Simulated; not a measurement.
# YScO3: one candidate of a structure search, part 2 of 3

Aim: relax a trial structure of YScO3 and see where it ends.

DFT PBE, scalar-relativistic, plane waves, PAW. Earlier steps stand in the parts before.


The end of the coarse run is made exact in the group found at a tolerance of 0.06 Å and reduced to its primitive cell.

Input file input.yaml:

```yaml
crystal:
  lattice:
    - [3.540607072, 0.0, 0.0]
    - [-1.770303536, 3.0662556692, 0.0]
    - [0.0, 0.0, 5.8082160884]
  atoms:
    - { symbol: "Y", position: [0.3333333333, 0.6666666667, 0.2255036557] }
    - { symbol: Sc, position: [0.6666666667, 0.3333333333, 0.7282005837] }
    - { symbol: O, position: [0.6666666667, 0.3333333333, 0.3699876043] }
    - { symbol: O, position: [0.3333333333, 0.6666666667, 0.671188994] }
    - { symbol: O, position: [0.0, 0.0, 0.0051191623] }
basis:
  ecutwfc: 420
kpoints:
  mp_grid: { grid: [6, 6, 4] }
hamiltonian:
  xc: pbe
scf:
  occupations: { method: gaussian, width: 0.02 }
output:
  forces: true
  stress: true
  eigenvalues: true
relax:
  adjacent_minimum: "off"
  f_tol: 0.01
  max_steps: 80
  cell: { stress_tol: 0.05 }
```

On the command line:

```console
> dft run input.yaml --threads 1 --pin off --max-ram 2560MiB --backend cpu --events-out ev --progress --plain --runs-dir out
```

The program printed:

```text
Warning: RAYON_NUM_THREADS=1 ignored (pool sized by the plan → 1); use --threads N
Engine: dft, x86_64-unknown-linux-gnu
Pseudopotentials: kind: paw
Pseudopotential: Y, paw, valence charge 11, recommended cutoff 420 eV (normal), Y.paw
Pseudopotential: Sc, paw, valence charge 11, recommended cutoff 420 eV (normal), Sc.paw
Pseudopotential: O, paw, valence charge 6, recommended cutoff 420 eV (normal), O.paw
Functional definition: PBE
  parameter kappa = 0.804
  parameter beta = 0.06672455060314922
  exchange = pbe_x(kappa = kappa, mu = beta*pi^2/3)
  correlation = pbe_c(beta = beta)
Crystal: 5 atoms, lattice volume = 63.056 Å³
Basis set: ecut = 420 eV, 1237 PW (Γ), exchange–correlation on 48×48×80 points (8 copies of the dense FFT grid, shifted against one another)
Bands: 25, of which v1, the nominal top of the filled ones, is band 20 counted from 1 (19 counted from 0)
Symmetry: 6 space group operations
Space group: P3m1 (ITA 156), of the structure as read, at distance tolerance 4.0e-5 Å
k-points: 24 of 144 (time reversal used)
Non-local potential: Y, projectors of the file, l = 0: 3, l = 1: 2, l = 2: 2, l = 3: 1
Non-local potential: Sc, projectors of the file, l = 0: 3, l = 1: 2, l = 2: 3, l = 3: 1
Non-local potential: O, projectors of the file, l = 0: 2, l = 1: 2, l = 2: 1
PAW form: soft (Blöchl's): semilocal exchange-correlation on the pseudo side does not see the compensation charge
PAW one-centre angular grid: Y, 590 points (default); XC on 64 Gauss nodes
PAW one-centre angular grid: Sc, 590 points (default); XC on 64 Gauss nodes
PAW one-centre angular grid: O, 110 points (default); XC on 64 Gauss nodes
Initial density: superposition of atomic densities (neutral atoms: chi_scale 0, normalization atom), corrected by the library's trained network
Initial wavefunctions: pseudopotential atomic-orbital guess
Functional: x = pbe(κ = 0.804, μ = 0.2195149727645171), c = pbe(β = 0.06672455060314922)
SCF iter   1: F=—  HF=-7696.582354 eV  |F-HF|=—  |Δ(HF+E_count)|=         —  Δρ=2.69e-3  dr2=6.29e-3  ethr=1.77e-3  ⟨swp⟩=5.2  Hψ=2566  notcnv=0
preconditioner: auto → Resta (q_TF=auto, 2.529 Å⁻¹)  ε∞=3.9  [insulator: Δε(μ)=3.602 eV  Ē_g=16.612 eV  σ=0.020 eV  W_gap=1.00  n_scr=22 (ndim 8)  ℏωp=28.1 eV  f_vac=0.014  D(μ)=0.00/eV (n_scr^D=0)  ε∞_Penn≈3.9]
SCF iter   2: F=—  HF=-7696.581400 eV  |F-HF|=—  |Δ(HF+E_count)|=   9.55e-4  Δρ=1.63e-3  dr2=1.02e-3  ethr=1.57e-5  ⟨swp⟩=2.2  Hψ=1069  notcnv=0  defer=22
SCF iter   3: F=—  HF=-7696.581437 eV  |F-HF|=—  |Δ(HF+E_count)|=   3.77e-5  Δρ=6.51e-4  dr2=2.74e-4  ethr=2.54e-6  ⟨swp⟩=2.0  Hψ=813  notcnv=0  defer=22
SCF iter   4: F=—  HF=-7696.581540 eV  |F-HF|=—  |Δ(HF+E_count)|=   1.03e-4  Δρ=2.54e-4  dr2=4.25e-5  ethr=6.84e-7  ⟨swp⟩=2.0  Hψ=792  notcnv=0  defer=22
SCF iter   5: F=—  HF=-7696.581340 eV  |F-HF|=—  |Δ(HF+E_count)|=   1.99e-4  Δρ=7.74e-5  dr2=2.93e-6  ethr=1.06e-7  ⟨swp⟩=2.0  Hψ=803  notcnv=0  defer=22
SCF iter   6: F=—  HF=-7696.581342 eV  |F-HF|=—  |Δ(HF+E_count)|=   1.19e-6  Δρ=1.90e-5  dr2=1.87e-7  ethr=7.31e-9  ⟨swp⟩=2.0  Hψ=826  notcnv=0  defer=22
SCF iter   7: F=-7696.581342 eV  HF=-7696.581342 eV  |F-HF|=2.48e-9  |Δ(HF+E_count)|=   2.03e-7  Δρ=6.28e-6  dr2=2.12e-8  ethr=2.50e-10  ⟨swp⟩=7.3  Hψ=2407  notcnv=0
SCF 1 converged in 7 iterations: F = -7696.581342 eV  dr2 = 2.12e-8
relax step   1: F+E_penalty+E_count = -7696.58134187 eV  Δ(F+E_penalty+E_count) = +0.000e0 eV  max|allowed force component| = 3.165e-2 eV/Å  Δτ_max = 0.0000 Å  P = -0.323 GPa  Ω = 63.056 Å³  (7 SCF iters, dr2 threshold 1.00e-7 eV, accepted)
Crystal: 5 atoms, lattice volume = 62.920 Å³
Initial density: handed on by an earlier stage of this run
Initial wavefunctions: those handed on with the density
iter 1 solved again at ethr=1.62e-7 eV; its pass at ethr=3.10e-3 eV (dr2=6.48e-5 eV) is discarded
SCF iter   1: F=—  HF=-7696.582200 eV  |F-HF|=—  |Δ(HF+E_count)|=         —  Δρ=3.08e-4  dr2=5.77e-5  ethr=1.62e-7  ⟨swp⟩=3.0  Hψ=3276  notcnv=0
preconditioner: auto → Resta (q_TF=auto, 2.530 Å⁻¹)  ε∞=3.9  [insulator: Δε(μ)=3.603 eV  Ē_g=16.608 eV  σ=0.020 eV  W_gap=1.00  n_scr=22 (ndim 8)  ℏωp=28.1 eV  f_vac=0.013  D(μ)=0.00/eV (n_scr^D=0)  ε∞_Penn≈3.9]
SCF iter   2: F=—  HF=-7696.581982 eV  |F-HF|=—  |Δ(HF+E_count)|=   2.18e-4  Δρ=1.29e-4  dr2=9.55e-6  ethr=1.44e-7  ⟨swp⟩=2.0  Hψ=880  notcnv=0
SCF iter   3: F=—  HF=-7696.581981 eV  |F-HF|=—  |Δ(HF+E_count)|=   1.01e-6  Δρ=6.34e-5  dr2=3.04e-6  ethr=2.39e-8  ⟨swp⟩=2.0  Hψ=813  notcnv=0
SCF iter   4: F=—  HF=-7696.581981 eV  |F-HF|=—  |Δ(HF+E_count)|=   2.67e-7  Δρ=3.27e-5  dr2=7.21e-7  ethr=7.60e-9  ⟨swp⟩=2.3  Hψ=850  notcnv=0
SCF iter   5: F=-7696.581981 eV  HF=-7696.581981 eV  |F-HF|=2.90e-8  |Δ(HF+E_count)|=   5.28e-8  Δρ=1.04e-5  dr2=7.43e-8  ethr=7.89e-10  ⟨swp⟩=4.9  Hψ=2309  notcnv=0
SCF 2 converged in 5 iterations: F = -7696.581981 eV  dr2 = 7.43e-8
relax step   2: F+E_penalty+E_count = -7696.58198123 eV  Δ(F+E_penalty+E_count) = -6.394e-4 eV  max|allowed force component| = 1.313e-2 eV/Å  Δτ_max = 0.0022 Å  P = +0.038 GPa  Ω = 62.920 Å³  energy of the carried Pulay correction = +4.698e-4 eV  (5 SCF iters, dr2 threshold 3.16e-7 eV, accepted)
Crystal: 5 atoms, lattice volume = 62.927 Å³
iter 1 solved again at ethr=4.62e-8 eV; its pass at ethr=3.10e-3 eV (dr2=1.85e-5 eV) is discarded
SCF iter   1: F=—  HF=-7696.582195 eV  |F-HF|=—  |Δ(HF+E_count)|=         —  Δρ=1.50e-4  dr2=1.90e-5  ethr=4.62e-8  ⟨swp⟩=1.4  Hψ=2885  notcnv=0
preconditioner: auto → Resta (q_TF=auto, 2.530 Å⁻¹)  ε∞=3.9  [insulator: Δε(μ)=3.601 eV  Ē_g=16.608 eV  σ=0.020 eV  W_gap=1.00  n_scr=22 (ndim 8)  ℏωp=28.1 eV  f_vac=0.013  D(μ)=0.00/eV (n_scr^D=0)  ε∞_Penn≈3.9]
SCF iter   2: F=—  HF=-7696.581981 eV  |F-HF|=—  |Δ(HF+E_count)|=   2.14e-4  Δρ=7.16e-5  dr2=3.20e-6  ethr=4.62e-8  ⟨swp⟩=2.0  Hψ=1006  notcnv=0
SCF iter   3: F=—  HF=-7696.581981 eV  |F-HF|=—  |Δ(HF+E_count)|=   6.12e-7  Δρ=3.47e-5  dr2=8.97e-7  ethr=8.01e-9  ⟨swp⟩=2.0  Hψ=848  notcnv=0
SCF iter   4: F=—  HF=-7696.581980 eV  |F-HF|=—  |Δ(HF+E_count)|=   1.25e-7  Δρ=8.24e-6  dr2=3.20e-8  ethr=2.24e-9  ⟨swp⟩=2.0  Hψ=939  notcnv=0
SCF iter   5: F=-7696.581980 eV  HF=-7696.581980 eV  |F-HF|=6.67e-9  |Δ(HF+E_count)|=   1.50e-8  Δρ=5.02e-6  dr2=1.38e-8  ethr=4.12e-11  ⟨swp⟩=4.0  Hψ=1987  notcnv=0
SCF 3 converged in 5 iterations: F = -7696.581980 eV  dr2 = 1.38e-8
relax step   3: F+E_penalty+E_count = -7696.58198039 eV  Δ(F+E_penalty+E_count) = +8.412e-7 eV  max|allowed force component| = 8.008e-3 eV/Å  Δτ_max = 0.0012 Å  P = +0.026 GPa  Ω = 62.927 Å³  energy of the carried Pulay correction = +4.461e-4 eV  (5 SCF iters, dr2 threshold 1.65e-8 eV, accepted)
Crystal: 5 atoms, lattice volume = 62.922 Å³
iter 1 solved again at ethr=7.14e-9 eV; its pass at ethr=3.10e-3 eV (dr2=2.86e-6 eV) is discarded
SCF iter   1: F=—  HF=-7696.582222 eV  |F-HF|=—  |Δ(HF+E_count)|=         —  Δρ=7.18e-5  dr2=3.51e-6  ethr=7.14e-9  ⟨swp⟩=2.0  Hψ=3249  notcnv=0
preconditioner: auto → Resta (q_TF=auto, 2.530 Å⁻¹)  ε∞=3.9  [insulator: Δε(μ)=3.603 eV  Ē_g=16.608 eV  σ=0.020 eV  W_gap=1.00  n_scr=22 (ndim 8)  ℏωp=28.1 eV  f_vac=0.014  D(μ)=0.00/eV (n_scr^D=0)  ε∞_Penn≈3.9]
SCF iter   2: F=—  HF=-7696.582012 eV  |F-HF|=—  |Δ(HF+E_count)|=   2.11e-4  Δρ=3.97e-5  dr2=1.01e-6  ethr=7.14e-9  ⟨swp⟩=2.0  Hψ=1080  notcnv=0
SCF iter   3: F=—  HF=-7696.582012 eV  |F-HF|=—  |Δ(HF+E_count)|=   8.09e-8  Δρ=2.88e-5  dr2=4.62e-7  ethr=2.53e-9  ⟨swp⟩=2.0  Hψ=877  notcnv=0
SCF iter   4: F=-7696.582012 eV  HF=-7696.582012 eV  |F-HF|=2.40e-9  |Δ(HF+E_count)|=   7.55e-8  Δρ=4.58e-6  dr2=9.09e-9  ethr=2.35e-11  ⟨swp⟩=3.1  Hψ=2463  notcnv=0
SCF 4 converged in 4 iterations: F = -7696.582012 eV  dr2 = 9.09e-9
relax step   4: F+E_penalty+E_count = -7696.58201156 eV  Δ(F+E_penalty+E_count) = -3.117e-5 eV  max|allowed force component| = 4.870e-3 eV/Å  Δτ_max = 0.0006 Å  P = +0.013 GPa  Ω = 62.922 Å³  energy of the carried Pulay correction = +4.627e-4 eV  (4 SCF iters, dr2 threshold 9.41e-9 eV, accepted)
Initial wavefunctions: pseudopotential atomic-orbital guess (no wavefunctions were taken with the density)
iter 1 solved again at ethr=7.60e-9 eV; its pass at ethr=3.10e-3 eV (dr2=3.04e-6 eV) is discarded
SCF iter   1: F=—  HF=-7696.581706 eV  |F-HF|=—  |Δ(HF+E_count)|=         —  Δρ=2.19e-5  dr2=5.45e-8  ethr=7.60e-9  ⟨swp⟩=3.1  Hψ=4389  notcnv=0
SCF iter   2: F=—  HF=-7696.581496 eV  |F-HF|=—  |Δ(HF+E_count)|=   2.10e-4  Δρ=1.16e-5  dr2=2.08e-8  ethr=1.36e-10  ⟨swp⟩=2.6  Hψ=1149  notcnv=0
SCF iter   3: F=—  HF=-7696.581496 eV  |F-HF|=—  |Δ(HF+E_count)|=   2.21e-8  Δρ=5.52e-6  dr2=7.74e-9  ethr=5.19e-11  ⟨swp⟩=2.0  Hψ=888  notcnv=0
SCF iter   4: F=—  HF=-7696.581496 eV  |F-HF|=—  |Δ(HF+E_count)|=   6.25e-9  Δρ=1.67e-6  dr2=6.81e-10  ethr=1.93e-11  ⟨swp⟩=2.0  Hψ=839  notcnv=0
SCF iter   5: F=—  HF=-7696.581496 eV  |F-HF|=—  |Δ(HF+E_count)|=  8.66e-10  Δρ=4.19e-7  dr2=1.07e-10  ethr=1.70e-12  ⟨swp⟩=2.0  Hψ=883  notcnv=0
SCF iter   6: F=-7696.581496 eV  HF=-7696.581496 eV  |F-HF|=4.55e-12  |Δ(HF+E_count)|=  4.55e-11  Δρ=2.70e-7  dr2=4.29e-11  ethr=1.00e-12  ⟨swp⟩=4.0  Hψ=1925  notcnv=0
SCF 5 converged in 6 iterations: F = -7696.581496 eV  dr2 = 4.29e-11
relax step   5: F+E_penalty+E_count = -7696.58149602 eV  Δ(F+E_penalty+E_count) = +5.155e-4 eV  max|allowed force component| = 4.841e-3 eV/Å  Δτ_max = 0.0000 Å  P = -0.001 GPa  Ω = 62.922 Å³  stress off target by 1.94e-2 GPa  SCF on the basis re-selected at this cell (its energy is not comparable with the rows above)  (6 SCF iters)
basis re-selected at this cell: Δ(F+E_penalty+E_count) = +5.155e-4 eV, ΔP = -0.013 GPa vs the last step (what re-selecting the basis moved, of the pressure what is left beyond the Pulay correction that the steps carried, after the strain that the cell walked since its last selection, with what the two solves' SCF thresholds leave and, on support functions, any second-order correction that the steps lacked; it is no measure of the basis error at this ecutwfc). This SCF's stress stands 1.94e-2 GPa from its target on what of the cell is left free (relax.cell.stress_tol is 5.00e-2 GPa) and its largest allowed force component is 4.84e-3 eV/Å (relax.f_tol is 1.00e-2 eV/Å): within both
SCF converged after 6 iterations
Free energy (F): -7696.581496 eV
Harris-Foulkes:  -7696.581496 eV  (|F-HF|=4.55e-12)
Internal energy: -7696.581496 eV  (E = F + TS)
E sigma→0 (E₀):  -7696.581496 eV
Fermi energy:    11.323912 eV
--- Per-component energies (eV) ---
  E_band       = -205.124576
  E_kinetic    = 1097.661942
  E_local      = -2140.269076  (includes V_loc(G=0)·N_el)
  E_nonlocal   = 271.785030
  E_hartree    = 728.675482
  E_xc         = -504.276761
  E_vxc        = -617.643865  (∫ρ·V_xc dr)
  E_paw        = -4253.513448  (= ΣΔE_a)
  E_vpaw       = -274.016866  (= ΣTr[D̂ρ^β])
  E_aug_tail   = 0.007376  (compensation charges beyond the density's cutoff)
  E_ewald      = -2896.652042
  E_smearing   = -0.000000  (= −TS)
  E_closure    = 0.000000  (closes the sum)
  Σ components = -7696.581496   (vs F -7696.581496, Δ=0.00e0)
--- Forces (eV/Å), atoms counted from 1 ---
  atom   1  Y     -0.00000000    -0.00000000    -0.00012817
  atom   2  Sc     0.00000000     0.00000000     0.00421637
  atom   3  O      0.00000000     0.00000000    -0.00113882
  atom   4  O     -0.00000000    -0.00000000    -0.00484299
  atom   5  O     -0.00000000     0.00000000     0.00188360
  max |Σ_I F_I| component: 1.00e-5 eV/Å
--- Stress (GPa, compression-positive) ---
        0.008819       0.000000      -0.000000
       -0.000000       0.008819      -0.000000
       -0.000000      -0.000000      -0.019374
  P = ⅓ Tr σ = -0.0006 GPa (-0.006 kbar)
--- Band table (eV; the first three rows and the last of 24) ---
  k-point 0: bands = ["-38.2193", "-30.4072", "-16.9648", "-16.7490", "-16.7490", "-10.9046", "-10.2185", "-10.2185", "-7.3213", "-6.5283", "-5.5435", "6.2743", "6.6268", "6.6268", "6.6673", "6.6673", "7.1499", "8.8683", "8.8683", "9.5225", "13.7537", "13.9305", "13.9305", "14.8236", "15.8088"]
  k-point 1: bands = ["-38.2193", "-30.4073", "-16.9617", "-16.7490", "-16.7490", "-10.9416", "-10.2186", "-10.2186", "-7.1630", "-6.5989", "-5.5878", "5.9830", "6.3356", "6.3356", "6.9909", "6.9909", "7.5541", "8.8535", "8.8535", "9.1130", "14.0037", "14.0114", "14.0114", "15.3186", "15.6536"]
  k-point 2: bands = ["-38.2193", "-30.4074", "-16.9585", "-16.7489", "-16.7489", "-10.9774", "-10.2186", "-10.2186", "-6.8498", "-6.8249", "-5.6328", "5.7852", "6.2154", "6.2154", "7.1435", "7.1435", "8.0300", "8.5773", "8.8401", "8.8401", "14.0883", "14.0883", "14.1663", "15.5225", "15.5225"]
  k-point 23: bands = ["-38.1961", "-30.3243", "-17.0307", "-16.9225", "-16.8776", "-11.2849", "-10.8443", "-10.4899", "-6.2772", "-5.9086", "-5.8561", "5.9362", "6.1737", "6.4155", "7.5283", "7.7488", "8.0895", "8.2810", "8.6193", "8.8611", "13.3216", "14.5792", "15.0546", "15.2151", "15.5015"]
--- Relaxed structure (4 steps of the walk, 4 accepted, 1 SCFs on fresh bases) ---
  F+E_penalty+E_count = -7696.58149602 eV   max|allowed force component| = 4.841e-3 eV/Å   (the final SCF, on the basis selected at the relaxed cell)
  cell:  # Å, volume = 62.9221 Å³
    - [3.5391128694425267, 0.0, 0.0]
    - [-1.7695564347212633, 3.064961651797668, -2.1364942149619878e-32]
    - [0.0, -4.0470271924233815e-32, 5.800748841258758]
  atoms:
    - { symbol: Y, position: [0.33333333333333337, 0.6666666666666667, 0.22599327547831372] }
    - { symbol: Sc, position: [0.6666666666666666, 0.33333333333333337, 0.7281560304993698] }
    - { symbol: O, position: [0.6666666666666666, 0.33333333333333337, 0.3702137331918346] }
    - { symbol: O, position: [0.33333333333333337, 0.6666666666666667, 0.6706441625686465] }
    - { symbol: O, position: [8.146130331495749e-34, 1.7126324573876583e-33, 0.004992798261835003] }
```

Run time: 22 s. Hardware: 1 thread of AMD EPYC 7R43 (Zen 3), shared host; peak memory 0.44 GiB.

Step by step:

```csv
step,E - E(step 1) (eV/cell),largest force component (eV/Å),pressure (GPa),volume (Å³)
1,0.0000,0.0317,-0.32,63.06
2,-0.0006,0.0131,0.04,62.92
3,-0.0006,0.0080,0.03,62.93
4,-0.0007,0.0049,0.01,62.92
5,-0.0002,0.0048,0.00,62.92
```

Step 1 is the start. Step 5 repeats the geometry before it on a plane-wave basis chosen anew for that cell, so its energy need not be comparable with the rows above.

|  | before | after | change |
| --- | --- | --- | --- |
| a (Å) | 3.541 | 3.539 | 0.0 % |
| b (Å) | 3.541 | 3.539 | 0.0 % |
| c (Å) | 5.808 | 5.801 | -0.1 % |
| volume (Å³/atom) | 12.61 | 12.58 | -0.2 % |
| shortest distance (Å) | 2.071 | 2.070 | 0.0 % |
| space group (0.01 Å) | P3m1 | P3m1 | same |

The run keeps the 6 symmetry operations of the start, so it could not have lowered the symmetry.

(Continued in part 3 of 3.)
